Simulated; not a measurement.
# SnO: a line through a two-coordinate scan

Aim: follow the energy of SnO (Pmn2_1, No. 31; 4 atoms in the cell) along one coordinate, stretch along a over the lengths across it, with the other held at volume per atom = 20.23 Å³.

Computed with an electronic-structure code (DFT PBE+D3(BJ), scalar-relativistic, plane waves, PAW, unless a step's input says otherwise).

17 further runs of the same task are left out: 1 that didn't finish, 16 set aside as unsound or not needed.

## Step 1: The starting structure

Symmetry: Pmn2_1, No. 31, orthorhombic system. The conventional cell has a = 3.348 Å, b = 5.722 Å, c = 3.912 Å, α = 90.00°, β = 90.00°, γ = 90.00°. Around Sn (site symmetry m) lie 3 O at 2.15 to 2.16 Å. O (site symmetry m) is surrounded by 3 Sn at 2.15 to 2.16 Å.

As a file:

```xyz
4
Lattice="3.3475 0.0000 0.0000 0.0000 5.7221 0.0000 0.0000 0.0000 3.9125" Properties=species:S:1:pos:R:3 pbc="T T T"
Sn    0.0000    1.3419    2.0619
Sn    1.6738    4.3802    0.1056
O     0.0000    5.0560    2.8288
O     1.6738    0.6660    0.8725
```

It goes back to an entry of the Materials Project, which need not be the stable form.

This cell was relaxed beforehand with the same method: volume 18.74 Å³/atom, gap on the mesh 1.32 eV.

## Step 2: Plan of the line

The energy is mapped over volume and the cell's shape.

- volume per atom: 7 values from 16.49 to 20.98 Å³
- stretch along a over the lengths across it, relative to the relaxed cell: 7 values from 0.834 to 1.200

Nothing else is relaxed (fractional coordinates fixed). Energies count from the relaxed crystal. Points are written as (first, second).

## Step 3: The run at (20.23 Å³, 0.886)

input.yaml

```yaml
crystal:
  lattice:
    - [3.1675019206, 0.0, 0.0]
    - [0.0, 6.1131050056, 0.0]
    - [0.0, 0.0, 4.1798721128]
  atoms:
    - { symbol: Sn, position: [0.0, 0.2345104856, 0.5269946555] }
    - { symbol: Sn, position: [0.5, 0.7654895144, 0.0269946555] }
    - { symbol: O, position: [0.0, 0.8836051479, 0.7230063445] }
    - { symbol: O, position: [0.5, 0.1163948521, 0.2230063445] }
basis:
  ecutwfc: 520.0
kpoints:
  mp_grid: { grid: [10, 6, 8] }
hamiltonian:
  xc: pbe
  dispersion: d3bj
scf:
  occupations: { method: gaussian, width: 0.05 }
output:
  forces: true
  stress: true
  eigenvalues: true
```

Started as:

```
dft run input.yaml --threads 1 --pin off --max-ram 2048MiB --backend cpu --events-out ev --progress --plain --runs-dir out
```

The log of the run:

```text
Warning: RAYON_NUM_THREADS=1 ignored (pool sized by the plan → 1); use --threads N
Engine: dft, x86_64-unknown-linux-gnu
Pseudopotentials: kind: paw
Pseudopotential: Sn, paw, valence charge 14, recommended cutoff 420 eV (normal), Sn.paw
Pseudopotential: O, paw, valence charge 6, recommended cutoff 420 eV (normal), O.paw
Functional definition: PBE
  parameter kappa = 0.804
  parameter beta = 0.06672455060314922
  exchange = pbe_x(kappa = kappa, mu = beta*pi^2/3)
  correlation = pbe_c(beta = beta)
Crystal: 4 atoms, lattice volume = 80.936 Å³
Basis set: ecut = 520 eV, 2175 PW (Γ), exchange–correlation on 48×96×64 points (8 copies of the dense FFT grid, shifted against one another)
Bands: 24, of which v1, the nominal top of the filled ones, is band 20 counted from 1 (19 counted from 0)
Symmetry: 4 space group operations
Space group: Pmn21 (ITA 31), of the structure as read, at distance tolerance 4.3e-5 Å
k-points: 120 of 480 (time reversal used)
Non-local potential: Sn, projectors of the file, l = 0: 2, l = 1: 2, l = 2: 2, l = 3: 2
Non-local potential: O, projectors of the file, l = 0: 2, l = 1: 2, l = 2: 1
PAW form: soft (Blöchl's): semilocal exchange-correlation on the pseudo side does not see the compensation charge
PAW one-centre angular grid: Sn, 590 points (default); XC on 64 Gauss nodes
PAW one-centre angular grid: O, 110 points (default); XC on 64 Gauss nodes
Initial density: superposition of atomic densities (neutral atoms: chi_scale 0, normalization atom), corrected by the library's trained network
Initial wavefunctions: pseudopotential atomic-orbital guess
Functional: x = pbe(κ = 0.804, μ = 0.2195149727645171), c = pbe(β = 0.06672455060314922)
SCF iter   1: F=—  HF=-13183.729241 eV  |F-HF|=—  |Δ(HF+E_count)|=         —  Δρ=2.72e-3  dr2=9.26e-3  ethr=1.77e-3  ⟨swp⟩=6.2  Hψ=13918  notcnv=0
preconditioner: auto → none  [insulator: Δε(μ)=1.540 eV  Ē_g=17.438 eV  σ=0.050 eV  W_gap=1.00  n_scr=16 (ndim 8)  ℏωp=26.1 eV  f_vac=0.019  D(μ)=0.00/eV (n_scr^D=0)  ε∞_Penn≈3.2]
SCF iter   2: F=—  HF=-13183.729752 eV  |F-HF|=—  |Δ(HF+E_count)|=   5.10e-4  Δρ=3.33e-3  dr2=1.16e-2  ethr=2.32e-5  ⟨swp⟩=2.1  Hψ=6517  notcnv=0
SCF iter   3: F=—  HF=-13183.727630 eV  |F-HF|=—  |Δ(HF+E_count)|=   2.12e-3  Δρ=1.00e-3  dr2=5.17e-4  ethr=2.32e-5  ⟨swp⟩=2.2  Hψ=4392  notcnv=0
SCF iter   4: F=—  HF=-13183.727721 eV  |F-HF|=—  |Δ(HF+E_count)|=   9.04e-5  Δρ=2.75e-4  dr2=3.86e-5  ethr=1.29e-6  ⟨swp⟩=2.0  Hψ=3802  notcnv=0
SCF iter   5: F=—  HF=-13183.727694 eV  |F-HF|=—  |Δ(HF+E_count)|=   2.65e-5  Δρ=7.33e-5  dr2=2.33e-6  ethr=9.66e-8  ⟨swp⟩=3.0  Hψ=5240  notcnv=0
SCF iter   6: F=—  HF=-13183.727697 eV  |F-HF|=—  |Δ(HF+E_count)|=   2.54e-6  Δρ=2.06e-5  dr2=1.79e-7  ethr=5.83e-9  ⟨swp⟩=2.5  Hψ=5110  notcnv=0
SCF iter   7: F=-13183.727697 eV  HF=-13183.727697 eV  |F-HF|=8.59e-9  |Δ(HF+E_count)|=   3.60e-7  Δρ=4.57e-6  dr2=1.05e-8  ethr=2.50e-10  ⟨swp⟩=6.0  Hψ=11982  notcnv=0
SCF 1 converged in 7 iterations: F = -13183.727697 eV  dr2 = 1.05e-8
SCF converged after 7 iterations
Free energy (F): -13183.727697 eV
Harris-Foulkes:  -13183.727697 eV  (|F-HF|=8.59e-9)
Internal energy: -13183.727697 eV  (E = F + TS)
E sigma→0 (E₀):  -13183.727697 eV
Fermi energy:    7.529897 eV
--- Per-component energies (eV) ---
  E_band       = -257.205141
  E_kinetic    = 718.253614
  E_local      = -3044.680540  (includes V_loc(G=0)·N_el)
  E_nonlocal   = 31.787189
  E_hartree    = 1597.584237
  E_xc         = -911.437171
  E_vxc        = -378.337808  (∫ρ·V_xc dr)
  E_paw        = -8587.183268  (= ΣΔE_a)
  E_vpaw       = -779.398348  (= ΣTr[D̂ρ^β])
  E_aug_tail   = 0.001526  (compensation charges beyond the density's cutoff)
  E_ewald      = -2987.230869
  E_disp       = -0.822415  (pairwise vdW)
  E_smearing   = -0.000000  (= −TS)
  E_closure    = -0.000000  (closes the sum)
  Σ components = -13183.727697   (vs F -13183.727697, Δ=0.00e0)
--- Forces (eV/Å), atoms counted from 1 ---
  atom   1  Sn    -0.00000000    -1.17809337    -0.25357176
  atom   2  Sn    -0.00000000     1.17809337    -0.25357176
  atom   3  O      0.00000000     0.20223745     0.25355282
  atom   4  O      0.00000000    -0.20223745     0.25355282
  max |Σ_I F_I| component: 3.79e-5 eV/Å
--- Stress (GPa, compression-positive) ---
        2.203188       0.000000       0.000000
        0.000000      -8.848354       0.000000
        0.000000       0.000000      -4.739197
  P = ⅓ Tr σ = -3.7948 GPa (-37.948 kbar)
--- Band table (eV; the first three rows and the last of 120) ---
  k-point 0: bands = ["-14.0229", "-13.8598", "-13.6833", "-13.6483", "-13.6369", "-13.5971", "-13.5871", "-13.5664", "-13.5503", "-13.5409", "-11.2262", "-9.8595", "-0.1102", "1.0398", "3.1058", "3.8211", "4.2034", "5.0623", "5.0766", "6.6830", "9.9559", "10.0656", "12.9597", "13.2587"]
  k-point 1: bands = ["-14.0177", "-13.8663", "-13.6796", "-13.6484", "-13.6379", "-13.6003", "-13.5857", "-13.5654", "-13.5535", "-13.5419", "-11.1690", "-9.9056", "-0.1371", "0.9950", "2.9828", "3.9488", "4.2440", "5.0400", "5.2917", "6.4467", "10.0096", "10.0869", "12.3450", "13.1563"]
  k-point 2: bands = ["-14.0023", "-13.8853", "-13.6697", "-13.6486", "-13.6406", "-13.6104", "-13.5817", "-13.5626", "-13.5595", "-13.5446", "-11.0084", "-10.0401", "-0.1658", "0.7963", "2.9303", "4.2246", "4.3569", "4.9710", "5.6545", "5.9080", "9.8918", "10.4489", "11.3318", "12.9159"]
  k-point 119: bands = ["-14.0173", "-14.0173", "-13.7027", "-13.7027", "-13.6278", "-13.6278", "-13.5827", "-13.5827", "-13.4830", "-13.4830", "-9.7957", "-9.7957", "0.5178", "0.5178", "3.1997", "3.1997", "3.8790", "3.8790", "6.5936", "6.5936", "9.5051", "9.5051", "10.9972", "10.9972"]
```

It took 11 s on 1 thread of Intel Xeon 6975P-C (Granite Rapids), shared host; peak memory 0.56 GiB.

That is 65 meV/atom from the zero.

## Step 4: The run at (20.23 Å³, 0.941)

input.yaml: that of step 3 with these lines changed.

```diff
@@ -2,5 +2,5 @@
   lattice:
-    - [3.1675019206, 0.0, 0.0]
-    - [0.0, 6.1131050056, 0.0]
-    - [0.0, 0.0, 4.1798721128]
+    - [3.2982454554, 0.0, 0.0]
+    - [0.0, 5.9907171209, 0.0]
+    - [0.0, 0.0, 4.0961886645]
   atoms:
```

Started as:

```
dft run input.yaml --threads 1 --pin off --max-ram 2048MiB --backend cpu --events-out ev --progress --plain --runs-dir out
```

The log of the run:

```text
Warning: RAYON_NUM_THREADS=1 ignored (pool sized by the plan → 1); use --threads N
Engine: dft, x86_64-unknown-linux-gnu
Pseudopotentials: kind: paw
Pseudopotential: Sn, paw, valence charge 14, recommended cutoff 420 eV (normal), Sn.paw
Pseudopotential: O, paw, valence charge 6, recommended cutoff 420 eV (normal), O.paw
Functional definition: PBE
  parameter kappa = 0.804
  parameter beta = 0.06672455060314922
  exchange = pbe_x(kappa = kappa, mu = beta*pi^2/3)
  correlation = pbe_c(beta = beta)
Crystal: 4 atoms, lattice volume = 80.936 Å³
Basis set: ecut = 520 eV, 2181 PW (Γ), exchange–correlation on 50×90×64 points (8 copies of the dense FFT grid, shifted against one another)
Bands: 24, of which v1, the nominal top of the filled ones, is band 20 counted from 1 (19 counted from 0)
Symmetry: 4 space group operations
Space group: Pmn21 (ITA 31), of the structure as read, at distance tolerance 4.3e-5 Å
k-points: 120 of 480 (time reversal used)
Non-local potential: Sn, projectors of the file, l = 0: 2, l = 1: 2, l = 2: 2, l = 3: 2
Non-local potential: O, projectors of the file, l = 0: 2, l = 1: 2, l = 2: 1
PAW form: soft (Blöchl's): semilocal exchange-correlation on the pseudo side does not see the compensation charge
PAW one-centre angular grid: Sn, 590 points (default); XC on 64 Gauss nodes
PAW one-centre angular grid: O, 110 points (default); XC on 64 Gauss nodes
Initial density: superposition of atomic densities (neutral atoms: chi_scale 0, normalization atom), corrected by the library's trained network
Initial wavefunctions: pseudopotential atomic-orbital guess
Functional: x = pbe(κ = 0.804, μ = 0.2195149727645171), c = pbe(β = 0.06672455060314922)
SCF iter   1: F=—  HF=-13183.855675 eV  |F-HF|=—  |Δ(HF+E_count)|=         —  Δρ=2.49e-3  dr2=8.49e-3  ethr=1.77e-3  ⟨swp⟩=6.2  Hψ=13826  notcnv=0
preconditioner: auto → none  [insulator: Δε(μ)=1.453 eV  Ē_g=17.425 eV  σ=0.050 eV  W_gap=1.00  n_scr=16 (ndim 8)  ℏωp=26.1 eV  f_vac=0.008  D(μ)=0.00/eV (n_scr^D=0)  ε∞_Penn≈3.2]
SCF iter   2: F=—  HF=-13183.853500 eV  |F-HF|=—  |Δ(HF+E_count)|=   2.17e-3  Δρ=1.07e-3  dr2=6.58e-4  ethr=2.12e-5  ⟨swp⟩=2.4  Hψ=6609  notcnv=0
SCF iter   3: F=—  HF=-13183.853558 eV  |F-HF|=—  |Δ(HF+E_count)|=   5.76e-5  Δρ=4.85e-4  dr2=9.38e-5  ethr=1.65e-6  ⟨swp⟩=2.0  Hψ=5279  notcnv=0
SCF iter   4: F=—  HF=-13183.853657 eV  |F-HF|=—  |Δ(HF+E_count)|=   9.93e-5  Δρ=1.95e-4  dr2=1.57e-5  ethr=2.35e-7  ⟨swp⟩=3.0  Hψ=5280  notcnv=0
SCF iter   5: F=—  HF=-13183.853675 eV  |F-HF|=—  |Δ(HF+E_count)|=   1.75e-5  Δρ=4.92e-5  dr2=9.11e-7  ethr=3.93e-8  ⟨swp⟩=3.0  Hψ=5280  notcnv=0
SCF iter   6: F=-13183.853677 eV  HF=-13183.853677 eV  |F-HF|=2.34e-8  |Δ(HF+E_count)|=   2.10e-6  Δρ=6.29e-6  dr2=2.35e-8  ethr=2.50e-10  ⟨swp⟩=7.8  Hψ=14264  notcnv=0
SCF 1 converged in 6 iterations: F = -13183.853677 eV  dr2 = 2.35e-8
SCF converged after 6 iterations
Free energy (F): -13183.853677 eV
Harris-Foulkes:  -13183.853677 eV  (|F-HF|=2.34e-8)
Internal energy: -13183.853677 eV  (E = F + TS)
E sigma→0 (E₀):  -13183.853677 eV
Fermi energy:    7.643126 eV
--- Per-component energies (eV) ---
  E_band       = -255.826257
  E_kinetic    = 717.488789
  E_local      = -2992.871101  (includes V_loc(G=0)·N_el)
  E_nonlocal   = 31.617512
  E_hartree    = 1572.375666
  E_xc         = -911.346872
  E_vxc        = -378.166499  (∫ρ·V_xc dr)
  E_paw        = -8586.694917  (= ΣΔE_a)
  E_vpaw       = -778.649304  (= ΣTr[D̂ρ^β])
  E_aug_tail   = 0.001530  (compensation charges beyond the density's cutoff)
  E_ewald      = -3013.602327
  E_disp       = -0.821956  (pairwise vdW)
  E_smearing   = -0.000000  (= −TS)
  E_closure    = -0.000000  (closes the sum)
  Σ components = -13183.853677   (vs F -13183.853677, Δ=0.00e0)
--- Forces (eV/Å), atoms counted from 1 ---
  atom   1  Sn    -0.00000000    -1.06160699    -0.27029203
  atom   2  Sn     0.00000000     1.06160699    -0.27029203
  atom   3  O      0.00000000     0.15142145     0.27037909
  atom   4  O      0.00000000    -0.15142145     0.27037909
  max |Σ_I F_I| component: 1.74e-4 eV/Å
--- Stress (GPa, compression-positive) ---
       -2.470683       0.000000       0.000000
        0.000000      -7.432982       0.000000
        0.000000       0.000000      -4.544995
  P = ⅓ Tr σ = -4.8162 GPa (-48.162 kbar)
--- Band table (eV; the first three rows and the last of 120) ---
  k-point 0: bands = ["-13.9470", "-13.7619", "-13.6542", "-13.6247", "-13.6084", "-13.5716", "-13.5566", "-13.5457", "-13.5185", "-13.5115", "-11.1750", "-9.7336", "0.0536", "1.2125", "3.1675", "3.9070", "3.9147", "4.9358", "5.2158", "6.9089", "10.1187", "10.2771", "12.9687", "13.2171"]
  k-point 1: bands = ["-13.9411", "-13.7687", "-13.6502", "-13.6249", "-13.6100", "-13.5757", "-13.5553", "-13.5442", "-13.5215", "-13.5127", "-11.1142", "-9.7819", "0.0338", "1.1798", "3.0509", "3.9556", "4.0222", "4.9100", "5.4085", "6.6883", "10.1366", "10.2355", "12.3546", "13.2073"]
  k-point 2: bands = ["-13.9237", "-13.7893", "-13.6399", "-13.6253", "-13.6141", "-13.5866", "-13.5513", "-13.5400", "-13.5272", "-13.5161", "-10.9439", "-9.9229", "0.0200", "1.0023", "3.0065", "4.0912", "4.2571", "4.8291", "5.7364", "6.1588", "9.8812", "10.4759", "11.4277", "13.0810"]
  k-point 119: bands = ["-13.9401", "-13.9401", "-13.6463", "-13.6463", "-13.5877", "-13.5877", "-13.5624", "-13.5624", "-13.4798", "-13.4798", "-9.8322", "-9.8322", "0.4850", "0.4850", "3.2939", "3.2939", "3.7927", "3.7927", "6.5976", "6.5976", "9.5953", "9.5953", "11.0473", "11.0473"]
```

Run time: 12 s. Hardware: 1 thread of Intel Xeon 6975P-C (Granite Rapids), shared host; peak memory 0.56 GiB.

On the map this point reads 34 meV/atom.

## Step 5: Point (20.23 Å³, 1.000)

input.yaml: that of step 4 with these lines changed.

```diff
@@ -2,5 +2,5 @@
   lattice:
-    - [3.2982454554, 0.0, 0.0]
-    - [0.0, 5.9907171209, 0.0]
-    - [0.0, 0.0, 4.0961886645]
+    - [3.4344652281, 0.0, 0.0]
+    - [0.0, 5.8707114818, 0.0]
+    - [0.0, 0.0, 4.014134091]
   atoms:
```

Started as:

```
dft run input.yaml --threads 1 --pin off --max-ram 2048MiB --backend cpu --events-out ev --progress --plain --runs-dir out
```

The log of the run:

```text
Warning: RAYON_NUM_THREADS=1 ignored (pool sized by the plan → 1); use --threads N
Engine: dft, x86_64-unknown-linux-gnu
Pseudopotentials: kind: paw
Pseudopotential: Sn, paw, valence charge 14, recommended cutoff 420 eV (normal), Sn.paw
Pseudopotential: O, paw, valence charge 6, recommended cutoff 420 eV (normal), O.paw
Functional definition: PBE
  parameter kappa = 0.804
  parameter beta = 0.06672455060314922
  exchange = pbe_x(kappa = kappa, mu = beta*pi^2/3)
  correlation = pbe_c(beta = beta)
Crystal: 4 atoms, lattice volume = 80.936 Å³
Basis set: ecut = 520 eV, 2191 PW (Γ), exchange–correlation on 54×90×60 points (8 copies of the dense FFT grid, shifted against one another)
Bands: 24, of which v1, the nominal top of the filled ones, is band 20 counted from 1 (19 counted from 0)
Symmetry: 4 space group operations
Space group: Pmn21 (ITA 31), of the structure as read, at distance tolerance 4.3e-5 Å
k-points: 120 of 480 (time reversal used)
Non-local potential: Sn, projectors of the file, l = 0: 2, l = 1: 2, l = 2: 2, l = 3: 2
Non-local potential: O, projectors of the file, l = 0: 2, l = 1: 2, l = 2: 1
PAW form: soft (Blöchl's): semilocal exchange-correlation on the pseudo side does not see the compensation charge
PAW one-centre angular grid: Sn, 590 points (default); XC on 64 Gauss nodes
PAW one-centre angular grid: O, 110 points (default); XC on 64 Gauss nodes
Initial density: superposition of atomic densities (neutral atoms: chi_scale 0, normalization atom), corrected by the library's trained network
Initial wavefunctions: pseudopotential atomic-orbital guess
Functional: x = pbe(κ = 0.804, μ = 0.2195149727645171), c = pbe(β = 0.06672455060314922)
SCF iter   1: F=—  HF=-13183.880417 eV  |F-HF|=—  |Δ(HF+E_count)|=         —  Δρ=2.31e-3  dr2=7.29e-3  ethr=1.77e-3  ⟨swp⟩=6.2  Hψ=13744  notcnv=0
preconditioner: auto → Resta (q_TF=auto, 2.426 Å⁻¹)  ε∞=3.3  [insulator: Δε(μ)=1.374 eV  Ē_g=17.400 eV  σ=0.050 eV  W_gap=1.00  n_scr=20 (ndim 8)  ℏωp=26.1 eV  f_vac=0.001  D(μ)=0.00/eV (n_scr^D=0)  ε∞_Penn≈3.3]
SCF iter   2: F=—  HF=-13183.878314 eV  |F-HF|=—  |Δ(HF+E_count)|=   2.10e-3  Δρ=9.99e-4  dr2=1.07e-3  ethr=1.82e-5  ⟨swp⟩=2.2  Hψ=6198  notcnv=0
SCF iter   3: F=—  HF=-13183.878403 eV  |F-HF|=—  |Δ(HF+E_count)|=   8.88e-5  Δρ=3.00e-4  dr2=1.06e-4  ethr=2.67e-6  ⟨swp⟩=2.8  Hψ=5054  notcnv=0
SCF iter   4: F=—  HF=-13183.878427 eV  |F-HF|=—  |Δ(HF+E_count)|=   2.39e-5  Δρ=9.92e-5  dr2=1.12e-5  ethr=2.65e-7  ⟨swp⟩=3.0  Hψ=5294  notcnv=0
SCF iter   5: F=—  HF=-13183.878458 eV  |F-HF|=—  |Δ(HF+E_count)|=   3.08e-5  Δρ=2.61e-5  dr2=5.50e-7  ethr=2.80e-8  ⟨swp⟩=2.0  Hψ=3840  notcnv=0
SCF iter   6: F=-13183.878458 eV  HF=-13183.878458 eV  |F-HF|=7.44e-9  |Δ(HF+E_count)|=   4.29e-7  Δρ=7.13e-6  dr2=3.52e-8  ethr=2.50e-10  ⟨swp⟩=6.8  Hψ=13473  notcnv=0
SCF 1 converged in 6 iterations: F = -13183.878458 eV  dr2 = 3.52e-8
SCF converged after 6 iterations
Free energy (F): -13183.878458 eV
Harris-Foulkes:  -13183.878458 eV  (|F-HF|=7.44e-9)
Internal energy: -13183.878458 eV  (E = F + TS)
E sigma→0 (E₀):  -13183.878458 eV
Fermi energy:    7.780105 eV
--- Per-component energies (eV) ---
  E_band       = -254.570658
  E_kinetic    = 716.899664
  E_local      = -2948.350828  (includes V_loc(G=0)·N_el)
  E_nonlocal   = 31.482107
  E_hartree    = 1550.689620
  E_xc         = -911.311290
  E_vxc        = -378.068068  (∫ρ·V_xc dr)
  E_paw        = -8586.222074  (= ΣΔE_a)
  E_vpaw       = -777.920195  (= ΣTr[D̂ρ^β])
  E_aug_tail   = 0.001488  (compensation charges beyond the density's cutoff)
  E_ewald      = -3036.245542
  E_disp       = -0.821603  (pairwise vdW)
  E_smearing   = -0.000000  (= −TS)
  E_closure    = 0.000000  (closes the sum)
  Σ components = -13183.878458   (vs F -13183.878458, Δ=0.00e0)
--- Forces (eV/Å), atoms counted from 1 ---
  atom   1  Sn     0.00000000    -0.93464708    -0.29574679
  atom   2  Sn     0.00000000     0.93464708    -0.29574679
  atom   3  O      0.00000000     0.07373706     0.29574538
  atom   4  O      0.00000000    -0.07373706     0.29574538
  max |Σ_I F_I| component: 2.81e-6 eV/Å
--- Stress (GPa, compression-positive) ---
       -6.067163      -0.000000      -0.000000
       -0.000000      -5.895070      -0.000000
       -0.000000      -0.000000      -4.366458
  P = ⅓ Tr σ = -5.4429 GPa (-54.429 kbar)
--- Band table (eV; the first three rows and the last of 120) ---
  k-point 0: bands = ["-13.8948", "-13.6963", "-13.6432", "-13.6128", "-13.5926", "-13.5612", "-13.5396", "-13.5307", "-13.5014", "-13.4883", "-11.1067", "-9.6070", "0.1921", "1.3438", "3.2137", "3.6508", "4.0175", "4.8655", "5.3493", "7.0892", "10.2405", "10.3819", "13.0438", "13.2808"]
  k-point 1: bands = ["-13.8885", "-13.7021", "-13.6387", "-13.6132", "-13.5948", "-13.5671", "-13.5383", "-13.5286", "-13.5038", "-13.4897", "-11.0430", "-9.6568", "0.1832", "1.3240", "3.1103", "3.7081", "4.0980", "4.8360", "5.5123", "6.8897", "10.1663", "10.3288", "12.4238", "13.3215"]
  k-point 2: bands = ["-13.8698", "-13.7222", "-13.6275", "-13.6140", "-13.6002", "-13.5801", "-13.5342", "-13.5232", "-13.5087", "-13.4937", "-10.8648", "-9.8024", "0.1919", "1.1753", "3.0799", "3.8684", "4.2803", "4.7424", "5.7932", "6.3781", "9.7897", "10.3883", "11.6178", "13.2748"]
  k-point 119: bands = ["-13.8832", "-13.8832", "-13.6133", "-13.6133", "-13.5667", "-13.5667", "-13.5426", "-13.5426", "-13.4812", "-13.4812", "-9.8474", "-9.8474", "0.4861", "0.4861", "3.3587", "3.3587", "3.7685", "3.7685", "6.6232", "6.6232", "9.5999", "9.5999", "11.1577", "11.1577"]
```

It took 12 s on 1 thread of Intel Xeon 6975P-C (Granite Rapids), shared host; peak memory 0.56 GiB.

Energy on the map's scale: 27 meV/atom.

(Part 1 of 2 ends here.)
